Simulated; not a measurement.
**Ca⁺ in [Ar] 4s1: an all-electron calculation**

Aim: the levels, the sizes of the orbitals and the parts of the energy of the calcium ion Ca+.

The numbers are computed with a radial shooting solver on a logarithmic mesh, Libxc functionals (non-relativistic Kohn-Sham, PBE, spin-polarised, spherical densities, point nucleus; open shells are filled with parallel spins first), except any that are marked as measured or tabulated.

**Measured values to compare with.**

NIST reports: ionisation energy of Ca⁺ 11.8717 eV.

How close the calculation comes is told below.

**1. The atom as given**

```
element       : calcium (Z = 20)
charge        : +1
electrons     : 19
configuration : [Ar] 4s1
```

The outer shells:

Ca⁺
```
[Ar] core
4s [↑ ]
```

In the logs a row gives level, spin channel, occupation and eigenvalue; Etot, Ekin, Encl (electron-nucleus), Eh (Hartree) and Exc are energies, all in hartree; err is the last residual, it the number of iterations.

**2. The run**

The run's settings:

```text
Z 20
configuration [Ar] 4s1
relativity non-relativistic
functional pbe,pbe
spin polarised
nucleus point
```

Command:

```sh
$ python run_ks.py task.json out
```

All runs below come from this command, one after another.

Log:

```text
1s      1   1.0000        -144.60589266
2s      1   1.0000         -15.34704852
2p      1   3.0000         -12.54638868
3s      1   1.0000          -1.96885157
3p      1   3.0000          -1.28392371
4s      1   1.0000          -0.34189589
1s      2   1.0000        -144.60481116
2s      2   1.0000         -15.34590454
2p      2   3.0000         -12.54529843
3s      2   1.0000          -1.96453086
3p      2   3.0000          -1.27837243
4s      2   0.0000          -0.29694194
Etot -677.1257725568216
Ekin 676.4655374526596
Encl -1598.418432529191
Eh 280.47500359248147
Exc -35.64788107277176
err 1.0661310613592783e-09
it 14
```

Run time: 0.12 s. Hardware: 1 thread of Intel Xeon Platinum 8488C, shared host; peak memory 0.24 GiB.

Residual by iteration: 1.6e+00, 1.0e+00, 1.6e-01, 1.5e-02, 5.8e-03, 1.8e-04, 3.7e-05, 5.1e-05, 4.7e-07, 2.7e-07, 1.4e-07, 1.7e-08, 1.1e-09, 1.1e-09.

**3. Radial structure**

Radial moments (bohr):

| level | occupation | energy (eV) | <r> | outermost maximum (interpolated) | 90 % within | nodes |
| --- | --- | --- | --- | --- | --- | --- |
| 1s up | 1 | -3934.9 | 0.07737 | 0.0508 | 0.138 | 0 |
| 1s down | 1 | -3934.9 | 0.07737 | 0.0508 | 0.138 | 0 |
| 2s up | 1 | -417.61 | 0.3667 | 0.302 | 0.571 | 1 |
| 2s down | 1 | -417.58 | 0.3667 | 0.302 | 0.571 | 1 |
| 2p up | 3 | -341.40 | 0.3286 | 0.248 | 0.542 | 0 |
| 2p down | 3 | -341.37 | 0.3286 | 0.248 | 0.542 | 0 |
| 3s up | 1 | -53.575 | 1.162 | 0.999 | 1.74 | 2 |
| 3s down | 1 | -53.458 | 1.160 | 0.999 | 1.74 | 2 |
| 3p up | 3 | -34.937 | 1.270 | 1.05 | 1.96 | 1 |
| 3p down | 3 | -34.786 | 1.266 | 1.05 | 1.95 | 1 |
| 4s up | 1 | -9.303 | 3.592 | 3.16 | 5.27 | 3 |

Radial density 4πr²ρ:

| r (bohr) | 4πr²ρ (e/bohr) |
| --- | --- |
| 0.00328 | 0.6319 |
| 0.00493 | 1.337 |
| 0.00736 | 2.701 |
| 0.0110 | 5.201 |
| 0.0164 | 9.333 |
| 0.0246 | 15.21 |
| 0.0368 | 21.02 |
| 0.0548 | 23.43 |
| 0.0818 | 20.39 |
| 0.123 | 17.04 |
| 0.184 | 20.99 |
| 0.274 | 24.33 |
| 0.408 | 15.09 |
| 0.614 | 6.208 |
| 0.916 | 7.574 |
| 1.37 | 5.719 |
| 2.04 | 1.588 |
| 3.07 | 0.4586 |
| 4.57 | 0.1897 |
| 6.82 | 0.02067 |

Electron localisation function: r (bohr), ELF and a bar.

```
  0.00252  1.00 ##############################
  0.00376  1.00 ##############################
  0.00561  1.00 ##############################
  0.00843  1.00 ##############################
   0.0126  1.00 ##############################
   0.0188  1.00 ##############################
   0.0280  1.00 ##############################
   0.0421  0.99 ##############################
   0.0628  0.91 ###########################
   0.0937  0.47 ##############
    0.140  0.28 ########
    0.210  0.69 #####################
    0.314  0.85 ##########################
    0.468  0.46 ##############
    0.698  0.17 #####
     1.05  0.86 ##########################
     1.57  0.78 #######################
     2.34  0.16 #####
     3.49  0.79 ########################
     5.24  1.00 ##############################
     7.82  1.00 ##############################
```

Radial Coulomb (F) and exchange (G) integrals, eV:

| integral | shells | value |
| --- | --- | --- |
| F0 | 4s, 4s | 6.823 |
| F0 | 4s, 3p | 8.680 |
| G1 | 4s, 3p | 0.604 |
| F0 | 4s, 3s | 8.751 |
| G0 | 4s, 3s | 0.410 |
| F0 | 4s, 2p | 9.365 |
| G1 | 4s, 2p | 0.204 |
| F0 | 3p, 3p | 19.380 |
| F2 | 3p, 3p | 9.723 |
| F0 | 3p, 3s | 20.193 |

X-ray form factor f at sin θ/λ (1/Å): 0.05: 18.48, 0.15: 15.78, 0.25: 12.97, 0.4: 9.64, 0.6: 7.37, 1: 5.18, 1.5: 3.01.

**4. Results**

```
                        quantity                   value
                    total energy      -677.12577 hartree
exchange-correlation share of it                  5.26 %
                            −T/E                  0.9990
          highest occupied level        4s up, -9.303 eV
    most extended occupied level  4s up, <r> = 3.59 bohr
 radius at density 0.001 e/bohr³               4.30 bohr
    maxima of the radial density                       3
         ionisation energy, NIST        11.872 (exp.) eV
```

What this shows: 4 principal shells are occupied and 3 maxima appear in the radial density; where shells overlap, one shows as a shoulder or not at all. −T/E = 0.9990, near the virial value of 1. The top level binds by 9.303 eV, 78 % of the NIST ionisation energy of 11.872 eV; the potential of a semilocal functional falls off too fast, so its top eigenvalue is too shallow. 
